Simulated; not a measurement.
# BIr3Pd: what a guessed cell relaxes into, part 3 of 3

The task: take a trial cell of BIr3Pd to zero force and stress.

DFT PBE, scalar-relativistic, plane waves, PAW. The steps go on from the part before.

## Step 5: Full relaxation

The end of the coarse run is made exact in the group found at a tolerance of 0.06 Å and reduced to its primitive cell.

Input file input.yaml:

```yaml
crystal:
  lattice:
    - [4.7255237818, 0.0, 0.0]
    - [0.0, 4.7255237818, 0.0]
    - [0.0, 0.0, 4.7255237818]
  atoms:
    - { symbol: B, position: [0.0, 0.0, 0.0] }
    - { symbol: Pd, position: [0.5, 0.5, 0.5], spin: 0.58 }
    - { symbol: Ir, position: [0.0, 0.5, 0.5], spin: 0.84 }
    - { symbol: Ir, position: [0.5, 0.5, 0.0], spin: 0.84 }
    - { symbol: Ir, position: [0.5, 0.0, 0.5], spin: 0.84 }
basis:
  ecutwfc: 420
kpoints:
  mp_grid: { grid: [8, 8, 8] }
hamiltonian:
  xc: pbe
scf:
  occupations: { method: gaussian, width: 0.1 }
output:
  forces: true
  stress: true
  eigenvalues: true
  populations: true
magnetization:
  spin_polarized: true
relax:
  adjacent_minimum: "off"
  f_tol: 0.01
  max_steps: 80
  cell: { stress_tol: 0.05 }
```

The run is started by

```console
$ dft run input.yaml --threads 1 --pin off --max-ram 2560MiB --backend cpu --events-out ev --progress --plain --runs-dir out
```

Log:

```text
Warning: RAYON_NUM_THREADS=1 ignored (pool sized by the plan → 1); use --threads N
Engine: dft, x86_64-unknown-linux-gnu
Pseudopotentials: kind: paw
Pseudopotential: B, paw, valence charge 3, recommended cutoff 420 eV (normal), B.paw
Pseudopotential: Pd, paw, valence charge 18, recommended cutoff 420 eV (normal), Pd.paw
Pseudopotential: Ir, paw, valence charge 17, recommended cutoff 420 eV (normal), Ir.paw
Functional definition: PBE
  parameter kappa = 0.804
  parameter beta = 0.06672455060314922
  exchange = pbe_x(kappa = kappa, mu = beta*pi^2/3)
  correlation = pbe_c(beta = beta)
Crystal: 5 atoms, lattice volume = 105.524 Å³
Basis set: ecut = 420 eV, 2103 PW (Γ), exchange–correlation on 64×64×64 points (8 copies of the dense FFT grid, shifted against one another)
Bands: 46, of which v1, the nominal top of the filled ones, is band 36 counted from 1 (35 counted from 0)
Symmetry: 48 space group operations
Space group: Pm-3m (ITA 221), of the structure as read, at distance tolerance 4.7e-5 Å
Magnetic group: BNS 221.92 (UNI 1594), of the structure as read, at distance tolerance 4.7e-5 Å
k-points: 35 of 512
Non-local potential: B, projectors of the file, l = 0: 2, l = 1: 2, l = 2: 1
Non-local potential: Pd, projectors of the file, l = 0: 2, l = 1: 2, l = 2: 2, l = 3: 1
Non-local potential: Ir, projectors of the file, l = 0: 3, l = 1: 2, l = 2: 2, l = 3: 1
PAW form: soft (Blöchl's): semilocal exchange-correlation on the pseudo side does not see the compensation charge
PAW one-centre angular grid: B, 110 points (default); XC on 64 Gauss nodes
PAW one-centre angular grid: Pd, 590 points (default); XC on 64 Gauss nodes
PAW one-centre angular grid: Ir, 590 points (default); XC on 64 Gauss nodes
Initial density: superposition of atomic densities (chi_scale 0.1, normalization cell)
Starting moments: Σ|m| = 3.1 μB on 4 of 5 sites
Initial wavefunctions: pseudopotential atomic-orbital guess
Functional: x = pbe(κ = 0.804, μ = 0.2195149727645171), c = pbe(β = 0.06672455060314922)
SCF iter   1: F=—  HF=-42923.335426 eV  |F-HF|=—  |Δ(HF+E_count)|=         —  Δρ=1.05e-1 (↑1.05e-1 ↓8.70e-2)  dr2=6.65e1  dr2_m=1.93e-1  M=1.776 μB ∫|m|=1.898 μB  β_m=0.30  ethr=3.10e-3  ⟨swp⟩=6.2  Hψ=10948  notcnv=0
Mixer restart at iter 1: flushing history
preconditioner: auto → Kerker (q_TF=auto, 2.560 Å⁻¹)  [metal: Δε(μ)=0.011 eV  Ē_g=5.291 eV  σ=0.100 eV  W_gap=0.06  n_scr=26 (ndim 8)  ℏωp=22.9 eV  f_vac=0.000  D(μ)=5.81/eV (n_scr^D=56)]
spin=Collinear: Kerker preconditioning applied to the charge; magnetization (m = ρ↑ − ρ↓) channel mixes plain (no charge-response kernel on spin).
SCF iter   2: F=—  HF=-42919.275199 eV  |F-HF|=—  |Δ(HF+E_count)|=    4.06e0  Δρ=2.04e-2 (↑1.95e-2 ↓2.04e-2)  dr2=7.02e-1  dr2_m=6.81e-2  M=2.495 μB ∫|m|=2.651 μB  β_m=0.30  ethr=3.10e-3  ⟨swp⟩=3.0  Hψ=7352  notcnv=0  defer=141
SCF iter   3: F=—  HF=-42919.455595 eV  |F-HF|=—  |Δ(HF+E_count)|=   1.80e-1  Δρ=1.49e-2 (↑1.40e-2 ↓1.49e-2)  dr2=4.29e-1  dr2_m=4.06e-2  M=2.500 μB ∫|m|=2.678 μB  β_m=0.65  ethr=9.74e-4  ⟨swp⟩=2.0  Hψ=4161  notcnv=0  defer=142
SCF iter   4: F=—  HF=-42919.702765 eV  |F-HF|=—  |Δ(HF+E_count)|=   2.47e-1  Δρ=3.01e-3 (↑2.95e-3 ↓3.01e-3)  dr2=3.19e-2  dr2_m=1.95e-3  M=2.544 μB ∫|m|=2.800 μB  β_m=0.69  ethr=5.96e-4  ⟨swp⟩=2.0  Hψ=6018  notcnv=0  defer=142
SCF iter   5: F=—  HF=-42919.701180 eV  |F-HF|=—  |Δ(HF+E_count)|=         —  Δρ=1.82e-3 (↑1.37e-3 ↓1.82e-3)  dr2=1.84e-3  dr2_m=2.03e-3  M=2.631 μB ∫|m|=2.934 μB  β_m=0.69  ethr=4.43e-5  ⟨swp⟩=2.5  Hψ=5635  notcnv=0  defer=131
Mixer restart at iter 5: flushing history
SCF iter   6: F=—  HF=-42919.702124 eV  |F-HF|=—  |Δ(HF+E_count)|=   9.44e-4  Δρ=9.28e-4 (↑6.56e-4 ↓9.28e-4)  dr2=5.31e-4  dr2_m=5.14e-4  M=2.644 μB ∫|m|=2.960 μB  β_m=0.84  ethr=2.55e-6  ⟨swp⟩=2.1  Hψ=4700  notcnv=0  defer=131
SCF iter   7: F=—  HF=-42919.702353 eV  |F-HF|=—  |Δ(HF+E_count)|=   2.29e-4  Δρ=1.72e-4 (↑1.10e-4 ↓1.72e-4)  dr2=2.79e-5  dr2_m=1.29e-5  M=2.655 μB ∫|m|=2.985 μB  β_m=0.92  ethr=7.38e-7  ⟨swp⟩=2.4  Hψ=5170  notcnv=0  defer=131
SCF iter   8: F=—  HF=-42919.701965 eV  |F-HF|=—  |Δ(HF+E_count)|=   3.88e-4  Δρ=5.07e-5 (↑5.07e-5 ↓4.70e-5)  dr2=6.24e-6  dr2_m=3.42e-7  M=2.656 μB ∫|m|=2.990 μB  β_m=0.87  ethr=3.87e-8  ⟨swp⟩=2.0  Hψ=5524  notcnv=0  defer=131
SCF iter   9: F=—  HF=-42919.701966 eV  |F-HF|=—  |Δ(HF+E_count)|=   1.34e-6  Δρ=1.58e-5 (↑1.54e-5 ↓1.58e-5)  dr2=7.86e-7  dr2_m=7.47e-8  M=2.656 μB ∫|m|=2.990 μB  β_m=0.94  ethr=8.67e-9  ⟨swp⟩=2.0  Hψ=5512  notcnv=0  defer=131
SCF iter  10: F=—  HF=-42919.701967 eV  |F-HF|=—  |Δ(HF+E_count)|=   2.99e-7  Δρ=5.90e-6 (↑4.65e-6 ↓5.90e-6)  dr2=8.88e-8  dr2_m=1.01e-8  M=2.657 μB ∫|m|=2.991 μB  β_m=0.97  ethr=1.09e-9  ⟨swp⟩=2.2  Hψ=4766  notcnv=0  defer=131
SCF iter  11: F=—  HF=-42919.701967 eV  |F-HF|=—  |Δ(HF+E_count)|=   2.66e-8  Δρ=1.74e-6 (↑1.68e-6 ↓1.74e-6)  dr2=7.29e-9  dr2_m=1.18e-9  M=2.657 μB ∫|m|=2.991 μB  β_m=0.98  ethr=1.23e-10  ⟨swp⟩=2.0  Hψ=4553  notcnv=0  defer=131
SCF iter  12: F=-42919.701967 eV  HF=-42919.701967 eV  |F-HF|=3.71e-10  |Δ(HF+E_count)|=   6.88e-9  Δρ=4.80e-7 (↑3.52e-7 ↓4.80e-7)  dr2=8.33e-10  dr2_m=3.37e-11  M=2.657 μB ∫|m|=2.991 μB  ethr=1.01e-11  ⟨swp⟩=7.4  Hψ=9944  notcnv=0
SCF 1 converged in 12 iterations: F = -42919.701967 eV  dr2 = 8.33e-10
relax step   1: F+E_penalty+E_count = -42919.70196678 eV  Δ(F+E_penalty+E_count) = +0.000e0 eV  max|allowed force component| = 9.593e-29 eV/Å  Δτ_max = 0.0000 Å  P = +1.019 GPa  Ω = 105.524 Å³  (12 SCF iters, dr2 threshold 1.00e-7 eV, accepted)
[... 17 lines left out ...]
relax step   2: F+E_penalty+E_count = -42919.70422920 eV  Δ(F+E_penalty+E_count) = -2.262e-3 eV  max|allowed force component| = 4.291e-29 eV/Å  Δτ_max = 0.0000 Å  P = -0.370 GPa  Ω = 106.938 Å³  energy of the carried Pulay correction = -5.141e-4 eV  (8 SCF iters, dr2 threshold 5.00e-7 eV, accepted)
[... 11 lines left out ...]
relax step   3: F+E_penalty+E_count = -42919.70481670 eV  Δ(F+E_penalty+E_count) = -5.875e-4 eV  max|allowed force component| = 6.853e-29 eV/Å  Δτ_max = 0.0000 Å  P = -0.008 GPa  Ω = 106.557 Å³  energy of the carried Pulay correction = -3.766e-4 eV  (6 SCF iters, dr2 threshold 3.42e-7 eV, accepted)
[... 13 lines left out ...]
relax step   4: F+E_penalty+E_count = -42919.70516542 eV  Δ(F+E_penalty+E_count) = -3.487e-4 eV  max|allowed force component| = 9.561e-29 eV/Å  Δτ_max = 0.0000 Å  P = -0.011 GPa  Ω = 106.557 Å³  stress off target by 1.09e-2 GPa  SCF on the basis re-selected at this cell (its energy is not comparable with the rows above)  (8 SCF iters)
basis re-selected at this cell: Δ(F+E_penalty+E_count) = -3.487e-4 eV, ΔP = -0.003 GPa vs the last step (what re-selecting the basis moved, of the pressure what is left beyond the Pulay correction that the steps carried, after the strain that the cell walked since its last selection, with what the two solves' SCF thresholds leave and, on support functions, any second-order correction that the steps lacked; it is no measure of the basis error at this ecutwfc). This SCF's stress stands 1.09e-2 GPa from its target on what of the cell is left free (relax.cell.stress_tol is 5.00e-2 GPa) and its largest allowed force component is 9.56e-29 eV/Å (relax.f_tol is 1.00e-2 eV/Å): within both
SCF converged after 8 iterations
Magnetization: 2.6942 μB (37.3471 up, 34.6529 down)
Absolute magnetization: 3.0317 μB (∫|ρ↑−ρ↓|, with the PAW one-centre terms)
Spin contamination: 0.0499 ħ² per cell (⟨S²⟩ above its minimum at these occupations)
Per-site moments (μB) at R_I (Å): [(-0.10435243897412728, 1.3828344155868464), (0.4991169153628656, 0.9778115925195954), (0.6587916023055196, 0.9778115925195954), (0.6587916023055199, 0.9778115925195954), (0.6587916023055203, 0.9778115925195954)]
Free energy (F): -42919.705165 eV
Harris-Foulkes:  -42919.705165 eV  (|F-HF|=1.46e-11)
Internal energy: -42919.672526 eV  (E = F + TS)
E sigma→0 (E₀):  -42919.688846 eV
Entropy (-TS):   -0.032639 eV (-6.528 meV/atom)
Fermi energy:    11.594323 eV
--- Per-component energies (eV) ---
  E_band       = -1178.711847
  E_kinetic    = 2410.252600
  E_local      = -9958.782936  (includes V_loc(G=0)·N_el)
  E_nonlocal   = 457.274003
  E_hartree    = 4036.509066
  E_xc         = -989.817551
  E_vxc        = -1129.672001  (∫ρ·V_xc dr)
  E_paw        = -31500.735083  (= ΣΔE_a)
  E_vpaw       = -1030.801627  (= ΣTr[D̂ρ^β])
  E_aug_tail   = 0.000357  (compensation charges beyond the density's cutoff)
  E_ewald      = -7374.372982
  E_smearing   = -0.032639  (= −TS)
  E_closure    = -0.000000  (closes the sum)
  Σ components = -42919.705165   (vs F -42919.705165, Δ=0.00e0)
--- Forces (eV/Å), atoms counted from 1 ---
  atom   1  B     -0.00000000    -0.00000000     0.00000000
  atom   2  Pd    -0.00000000     0.00000000    -0.00000000
  atom   3  Ir    -0.00000000     0.00000000     0.00000000
  atom   4  Ir    -0.00000000     0.00000000     0.00000000
  atom   5  Ir     0.00000000    -0.00000000     0.00000000
  max |Σ_I F_I| component: 7.55e-29 eV/Å
--- Stress (GPa, compression-positive) ---
       -0.010914       0.000000      -0.000000
        0.000000      -0.010914       0.000000
       -0.000000       0.000000      -0.010914
  P = ⅓ Tr σ = -0.0109 GPa (-0.109 kbar)
--- Band table (eV; the first three rows and the last of 70) ---
  k-point 0 ↑: bands = ["-79.9878", "-79.9833", "-79.9833", "-74.6240", "-40.4886", "-40.4886", "-40.4886", "-37.2454", "-37.2454", "-37.2454", "-36.7347", "-36.7347", "-36.7347", "-36.7315", "-36.7315", "-36.7315", "4.0651", "4.6040", "4.6040", "5.3674", "5.3674", "5.3674", "6.3519", "9.0732", "9.0732", "10.5608", "10.5608", "10.5608", "10.8401", "11.1420", "11.1420", "11.1420", "11.3614", "11.3614", "11.3614", "11.5191", "11.7633", "11.7633", "11.7633", "12.6092", "12.6092", "15.4609", "15.4609", "15.4609", "17.2329", "17.2329"]
[... 3 lines left out ...]
--- Relaxed structure (3 steps of the walk, 3 accepted, 1 SCFs on fresh bases) ---
  F+E_penalty+E_count = -42919.70516542 eV   max|allowed force component| = 9.561e-29 eV/Å   (the final SCF, on the basis selected at the relaxed cell)
  cell:  # Å, volume = 106.5574 Å³
    - [4.7409046910041, 6.419766481290785e-35, 6.098778157226247e-34]
    - [5.7777898331617076e-34, 4.7409046910041, -3.209883240645393e-35]
    - [9.629649721936178e-35, -3.209883240645393e-35, 4.7409046910041]
  atoms:
    - { symbol: B, position: [6.792650696179877e-36, -4.6699473536532024e-36, 6.368110027013972e-37] }
    - { symbol: Pd, position: [0.49999999999999994, 0.49999999999999994, 0.49999999999999994] }
    - { symbol: Ir, position: [1.5089895000238518e-46, 0.49999999999999994, 0.49999999999999994] }
    - { symbol: Ir, position: [0.49999999999999994, 0.49999999999999994, -4.245406685098188e-37] }
    - { symbol: Ir, position: [0.49999999999999994, 8.490813370242608e-37, 0.49999999999999994] }
--- Löwdin populations: 5 sites ---
  site symbol       q [e]    m [muB]
     0      B      3.3906    -0.1468
     1     Pd     16.9286     0.4426
     2     Ir     16.9778     0.8164
     3     Ir     16.9778     0.8164
     4     Ir     16.9778     0.8164
  spilling = 0.010381 (of n_electrons = 72.000000)
```

Run time: 65 s. Hardware: 1 thread of AMD EPYC 7R43 (Zen 3), shared host; peak memory 0.61 GiB.

The steps of the relaxation:

```csv
step,energy from step 1 (eV/cell),largest force component (eV/Å),pressure (GPa),volume (Å³)
1,0.0000,0.0000,1.02,105.52
2,-0.0023,0.0000,-0.37,106.94
3,-0.0028,0.0000,-0.01,106.56
4,-0.0032,0.0000,-0.01,106.56
```

Step 1 is the start. Step 4 repeats the geometry before it on a plane-wave basis chosen anew for that cell, so its energy need not be comparable with the rows above.

|  | before | after | change |
| --- | --- | --- | --- |
| a (Å) | 4.726 | 4.741 | +0.3 % |
| b (Å) | 4.726 | 4.741 | +0.3 % |
| c (Å) | 4.726 | 4.741 | +0.3 % |
| volume (Å³/atom) | 21.10 | 21.31 | +1.0 % |
| shortest distance (Å) | 2.363 | 2.370 | +0.3 % |
| space group (0.01 Å) | Pm-3m | Pm-3m | same |

The run keeps the 48 symmetry operations of the start, so it could not have lowered the symmetry.

By site:

| atom | moment in the atom's sphere (μB) | Löwdin electrons |
| --- | --- | --- |
| B1 | -0.10 | 3.39 |
| Pd2 | 0.50 | 16.93 |
| Ir3 | 0.66 | 16.98 |
| Ir4 | 0.66 | 16.98 |
| Ir5 | 0.66 | 16.98 |

The Löwdin counts miss 0.75 of the 72 electrons, which the atomic orbitals do not span, so they are no charges.

## Step 6: What came out

What follows sums up all 3 parts. Changes of volume or cell count from the first structure of part 1.

```
                              quantity                                                                      value
symmetry at the end (tolerance 0.05 Å)                                                space group Pm-3m (No. 221)
                     conventional cell  a = 4.741 Å, b = 4.741 Å, c = 4.741 Å, α = 90.00°, β = 90.00°, γ = 90.00°
                                volume                                                              21.31 Å³/atom
              energy over the elements                                                              +3.00 eV/atom
                       gap on the mesh                                                               none (metal)
                          total moment                                                               2.69 μB/cell
```

**Reading.** The space group Pm-3m (No. 221) is kept, and the volume per atom grows by 87.4 % from the first guess. With a positive formation energy it can't be a ground state. No finished test with a distortion of lower symmetry is shown, so the end may be a saddle point. Spin-orbit coupling is left out for Ir. Other magnetic orders were not searched.
